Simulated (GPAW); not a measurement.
# HfTaCN (R3m) in GPAW: reference runs

Aim: a first look at HfTaCN with PBEsol, on the cell as given.

Program: GPAW 26.7.0. These are calculated values, not measurements. Logs are shortened: lines on timing, memory, paths and dates and some standing lists are left out, and cuts for length are marked. The log counts tension as positive stress, the text compression.

## (1) The crystal as given

Symmetry: R3m, No. 160, trigonal system. The conventional cell has a = 3.194 Å, b = 3.194 Å, c = 15.716 Å, α = 90.00°, β = 90.00°, γ = 120.00°. Around Ta (site symmetry 3m) lie 3 C at 2.21 Å and 3 N at 2.28 Å. Around Hf (site symmetry 3m) lie 3 C at 2.26 Å and 3 N at 2.30 Å. Around N (site symmetry 3m) lie 3 Ta at 2.28 Å and 3 Hf at 2.30 Å. Around C (site symmetry 3m) lie 3 Ta at 2.21 Å and 3 Hf at 2.26 Å.

The cell comes from a database or a generator and needn't be the stable form of this composition.

## (2) Single point, PBEsol

run.py

```python
from ase import Atoms
from ase.dft.bandgap import bandgap
from ase.io import write
from ase.units import Bohr, GPa
from gpaw import GPAW, PW, setup_paths
from gpaw.elf import elf_from_dft_calculation

setup_paths.insert(0, '.')

atoms = Atoms(['Ta', 'Hf', 'N', 'C'],
              cell=[[1.5969572348, 0.9220036894, 5.2386643376],
                    [-1.5969572348, 0.9220036894, 5.2386643376],
                    [0.0, -1.8440073788, 5.2386643376]],
              scaled_positions=[[0.253661, 0.253661, 0.253661],
                                [0.747077, 0.747077, 0.747077],
                                [0.501736, 0.501736, 0.501736],
                                [0.997526, 0.997526, 0.997526]],
              pbc=True)

calc = GPAW(mode=PW(800),
            xc='PBEsol',
            kpts={'size': (10, 10, 10), 'gamma': True},
            occupations={'name': 'fermi-dirac', 'width': 0.05},
            nbands=33,
            convergence={'density': 1e-05, 'energy': 1e-05},
            maxiter=150,
            txt='gpaw.txt')
atoms.calc = calc
energy = atoms.get_potential_energy()
forces = atoms.get_forces()
stress = atoms.get_stress()
calc.write('gs.gpw')
write('result.traj', atoms)
print(f'Energy: {energy:.6f} eV')
print('Forces (eV/A):')
print(forces.round(4))
print('Stress (GPa):', (stress / GPa).round(3))
print('Fermi level:', round(calc.get_fermi_level(), 4), 'eV')
print(f'Gap: {bandgap(calc)[0]:.4f} eV, direct: {bandgap(calc, direct=True)[0]:.4f} eV')

# fields on the real-space grid
write('density.cube', atoms, data=calc.get_pseudo_density() * Bohr**3)
write('potential.cube', atoms, data=calc.get_electrostatic_potential())
write('elf.cube', atoms, data=elf_from_dft_calculation(calc).data)
```

Potentials or basis: PAW data sets generated in the run's folder for this functional, pw.

Command:

```console
> gpaw-setup -f PBEsol C Hf N Ta
> OMP_NUM_THREADS=1 python run.py
```

gpaw.txt:

```text
__  _  _
 | _ |_)|_||  |
 |__||  | ||/\| - 26.7.0

Input parameters:
  mode=PW(ecut=800.0),
  convergence={'density': 1e-05, 'energy': 1e-05},
  kpts=MonkhorstPack(size=(10, 10, 10), gamma=True),
  maxiter=150,
  nbands=33,
  occupations=Occupations(name='fermi-dirac', width=0.05),
  xc=XC(name='PBEsol')

Diagonalizing LCAO Hamiltonian
Converting LCAO to pw mode

       C

       Hf

       N

       Ta

Atoms  # Å, Bohr magnetons
|   | symbol |         x |         y |         z |    initial magnetic moments |
|---|--------|-----------|-----------|-----------|-----------------------------|
| 0 |     Ta |  0.000000 | -0.000000 |  3.986535 | ( 0.0000,  0.0000,  0.0000) |
| 1 |     Hf |  0.000000 |  0.000000 | 11.741057 | ( 0.0000,  0.0000,  0.0000) |
| 2 |      N | -0.000000 |  0.000000 |  7.885279 | ( 0.0000,  0.0000,  0.0000) |
| 3 |      C | -0.000000 |  0.000000 | 15.677112 | ( 0.0000,  0.0000,  0.0000) |

Unit cell  # Å
| periodic |         x |         y |        z |  lengths |    angles |
|----------|-----------|-----------|----------|----------|-----------|
|      yes |  1.596957 |  0.922004 | 5.238664 | 5.553735 | 33.422257 |
|      yes | -1.596957 |  0.922004 | 5.238664 | 5.553735 | 33.422257 |
|      yes |  0.000000 | -1.844007 | 5.238664 | 5.553735 | 33.422257 |

Number of symmetries: 6
Symmetry operations  # r_c * U_cc + t_c -> r_c
|   | kind |            matrix            |
|---|------|------------------------------|
| 0 |  E   |  1, 0, 0,  0, 1, 0,  0, 0, 1 |
| 1 |  σ   |  1, 0, 0,  0, 0, 1,  0, 1, 0 |
| 2 |  σ   |  0, 1, 0,  1, 0, 0,  0, 0, 1 |
| 3 |  C3  |  0, 1, 0,  0, 0, 1,  1, 0, 0 |
| 4 |  C3  |  0, 0, 1,  1, 0, 0,  0, 1, 0 |
| 5 |  σ   |  0, 0, 1,  0, 1, 0,  1, 0, 0 |

BZ-sampling:
  Number of BZ points: 1000
  Number of IBZ points: 116

  Monkhorst-Pack size: [10, 10, 10]
  Monkhorst-Pack shift: [0.05, 0.05, 0.05]

K-points  # in reciprocal-cell coordinates
|     |                                coordinates |     weight |
|-----|--------------------------------------------|------------|
|   0 | (  0.00000000,   0.00000000,   0.00000000) | 0.00100000 |
|   1 | (  0.10000000,   0.00000000,  -0.10000000) | 0.00600000 |
|   2 | (  0.10000000,   0.00000000,   0.00000000) | 0.00600000 |
|   3 | (  0.10000000,   0.10000000,  -0.10000000) | 0.00600000 |
|   4 | (  0.10000000,   0.10000000,   0.00000000) | 0.00600000 |
|   5 | (  0.10000000,   0.10000000,   0.10000000) | 0.00200000 |
|   6 | (  0.20000000,  -0.10000000,  -0.10000000) | 0.00600000 |
|   7 | (  0.20000000,   0.00000000,  -0.20000000) | 0.00600000 |
|   8 | (  0.20000000,   0.00000000,  -0.10000000) | 0.01200000 |
|   9 | (  0.20000000,   0.00000000,   0.00000000) | 0.00600000 |
| ... |                                            |            |
| 115 | (  0.50000000,   0.50000000,   0.50000000) | 0.00100000 |

Plane wave coefficients: 2425
Cutoff: 800.0 eV

Spin-components: 1 (collinear spins)
Bands:           33
Projectors:      22
Spin-degeneracy: 2
Datatype:        complex128

Parallelization:
  kpt:    1
  domain: 1
  band:   1

Density:
  Valence electrons: 34.0
  Components: 1
  Grid points: [40 40 40]
  Charge: 0.0  # |e|

Potential:
  Grid points: [40 40 40]

species:
  Ta:
    name:    Tantalum
    Z:       73.0
    valence: 13
    core:    60
    charge:  0.0  # [|e|]
    compensation charges:
      type: gauss
      rc: 0.42  # [Å]
      lmax: 2
    cutoffs:
      filter: 2.36  # [Å]
      core: 3.45  # [Å]
    projectors
    | kind |    occ | energy [eV] | rcut [Å] |
    |------|--------|-------------|----------|
    |   5s |  2.000 |     -72.818 |    1.365 |
    |   6s |  2.000 |      -5.457 |    1.365 |
    |   5p |  6.000 |     -39.444 |    1.349 |
    |   6p |  0.000 |      -1.369 |    1.349 |
    |   5d |  3.000 |      -3.632 |    1.307 |
    |    d |        |      23.579 |    1.307 |

    Using partial waves for Ta as LCAO basis

  Hf:
    name:    Hafnium
    Z:       72.0
    valence: 12
    core:    60
    charge:  0.0  # [|e|]
    compensation charges:
      type: gauss
      rc: 0.41  # [Å]
      lmax: 2
    cutoffs:
      filter: 2.36  # [Å]
      core: 4.02  # [Å]
    projectors
    | kind |    occ | energy [eV] | rcut [Å] |
    |------|--------|-------------|----------|
    |   5s |  2.000 |     -66.855 |    1.397 |
    |   6s |  2.000 |      -5.120 |    1.397 |
    |   5p |  6.000 |     -35.615 |    1.307 |
    |   6p |  0.000 |      -1.375 |    1.307 |
    |   5d |  2.000 |      -2.724 |    1.334 |
    |    d |        |      24.487 |    1.334 |

    Using partial waves for Hf as LCAO basis

  N:
    name:    Nitrogen
    Z:       7.0
    valence: 5
    core:    2
    charge:  0.0  # [|e|]
    compensation charges:
      type: gauss
      rc: 0.18  # [Å]
      lmax: 2
    cutoffs:
      filter: 1.11  # [Å]
      core: 0.96  # [Å]
    projectors
    | kind |    occ | energy [eV] | rcut [Å] |
    |------|--------|-------------|----------|
    |   2s |  2.000 |     -18.455 |    0.603 |
    |   2p |  3.000 |      -7.035 |    0.529 |
    |    s |        |       8.756 |    0.603 |
    |    p |        |      20.177 |    0.529 |
    |    d |        |       0.000 |    0.577 |

    Using partial waves for N as LCAO basis

  C:
    name:    Carbon
    Z:       6.0
    valence: 4
    core:    2
    charge:  0.0  # [|e|]
    compensation charges:
      type: gauss
      rc: 0.20  # [Å]
      lmax: 2
    cutoffs:
      filter: 1.14  # [Å]
      core: 1.14  # [Å]
    projectors
    | kind |    occ | energy [eV] | rcut [Å] |
    |------|--------|-------------|----------|
    |   2s |  2.000 |     -13.648 |    0.635 |
    |   2p |  2.000 |      -5.232 |    0.635 |
    |    s |        |      13.563 |    0.635 |
    |    p |        |      21.979 |    0.635 |
    |    d |        |       0.000 |    0.635 |

    Using partial waves for C as LCAO basis

Reference energy: -836307.447681  # eV

eigensolver:
  PPCG
  Converge bands: occupied
  niter=2

density mixing:
  MSR1-Mixer
  Pratt-step length: 0.05
  Maximum mixing coefficient: 0.75
  Old densities: 10
  SVD Regularization: 0.005
  Good broyden scale: 1.0
  Trust region scale: 1.0
  Backstep threshold: 4.0
  History deletion threshold: 6.0
  Fourier metric: weight=20.0, sigma=0.015

occupation numbers:
  Fermi-Dirac:
    width: 0.0500  # eV

poisson solver:
  ecut: 6400.0  # eV

xc functional:
  name: PBEsol with 2 nearest neighbor stencil

convergence criteria:
- Maximum integral of absolute [dens]ity change: 1e-05 electrons / valence electron
- Maximum [total energy] change in last 3 cyles: 1e-05 eV / valence electron
- Maximum integral of absolute [eigenst]ate change: 4e-08 eV^2 / valence electron
maximum number of iterations: 150

SCF iterations
|iter     | |      energy | eigst |  dens |
|---------|-|-------------|-------|-------|
|iter:   1| |  -45.786098 | +0.09 |       |
|iter:   2| |  -44.584816 | -2.13 | -0.87 |
|iter:   3| |  -41.825345 | -1.11 | -0.94 |
|iter:   4| |  -41.837256 | -2.95 | -1.63 |
|iter:   5| |  -41.862755 | -3.15 | -1.86 |
|iter:   6| |  -41.849784 | -3.67 | -2.14 |
|iter:   7| |  -41.849778 | -4.98 | -3.01 |
|iter:   8| |  -41.849751c| -5.57 | -3.41 |
|iter:   9| |  -41.849740c| -6.26 | -3.65 |
|iter:  10| |  -41.849740c| -7.92c| -4.24 |
|iter:  11| |  -41.849740c| -7.87c| -4.87 |
|iter:  12| |  -41.849740c| -8.87c| -5.70c|

Converged in 12 steps
Energy contributions relative to reference atoms: (reference = -836307.447681)

Energy contributions:
  Kinetic:          29.938664
  Coulomb:         -32.528137
  Zero:             -0.458966
  External:          0.000000
  Xc:              -38.797126
  Entropy:          -0.008350
  Spinorbit:         0.000000
  ----------------------------
  Free energy:     -41.853915
  Extrapolated:    -41.849740

dipole moment: (0.000000, 0.000000, 30.439956)  # |e|*Ang

Fermi level: 13.309
Eigenvalues  # (at kpt = [0.000, 0.000, 0.000])
| band index |      eig [eV] | occ [0-2] |
|------------|---------------|-----------|
|          0 |       -55.422 |     2.000 |
|        ... |               |           |
|         11 |         7.737 |     2.000 |
|         12 |         7.737 |     2.000 |
|         13 |        11.505 |     2.000 |
|         14 |        11.662 |     2.000 |
|         15 |        11.662 |     2.000 |
|         16 |        12.558 |     2.000 |
[... 8 lines left out ...]
|         25 |        18.946 |     0.000 |
|         26 |        22.689 |     0.000 |
|        ... |               |           |
|         32 |        37.075 |     0.000 |

No gap
No difference between direct/indirect transitions

Forces  # eV/Ang
|       x |        y |        z |
|---------|----------|----------|
| 0.00000 |  0.00000 | -0.17786 |  # Ta   0
| 0.00000 | -0.00000 |  0.14495 |  # Hf   1
| 0.00000 |  0.00000 |  0.12212 |  # N    2
| 0.00000 | -0.00000 | -0.08926 |  # C    3

Stress tensor  # eV/Ang^3
|         x |        y |         z |
|-----------|----------|-----------|
|  0.049429 | 0.000000 | -0.000000 |
|  0.000000 | 0.049429 |  0.000000 |
| -0.000000 | 0.000000 |  0.046042 |

# Writing to gs.gpw (mode='')
```

Wall time 9.7 min (1 thread of Arm Neoverse V1, shared host); peak memory 0.5 GiB.

Results:

| Item | Value |
| --- | --- |
| Free energy | -41.8539 eV |
| Pressure | -7.7 GPa |
| Largest force | 0.178 eV/Å |
| Band gap on the k mesh | none (metal or under the smearing width) |

Forces on the atoms (eV/Å):
```
Ta   0.000  0.000 -0.178
Hf   0.000  0.000  0.145
N    0.000  0.000  0.122
C    0.000  0.000 -0.089
```

Levels at points of the mesh, in eV from the Fermi level:
```tsv
k point	band 15	band 16	band 17	band 18	band 19	band 20
(0.00, 0.00, 0.00)	-1.65	-1.65	-0.75	-0.75	-0.67	1.42
(0.50, 0.00, 0.00)	-4.48	-3.72	-1.16	0.33	2.90	3.16
(0.50, 0.50, 0.00)	-3.92	-2.55	-2.46	2.70	2.99	3.47
(0.50, 0.50, 0.50)	-3.70	-3.70	0.22	0.22	0.43	0.99
```

Caveat: the program warned that so skewed a cell can give wrong results.
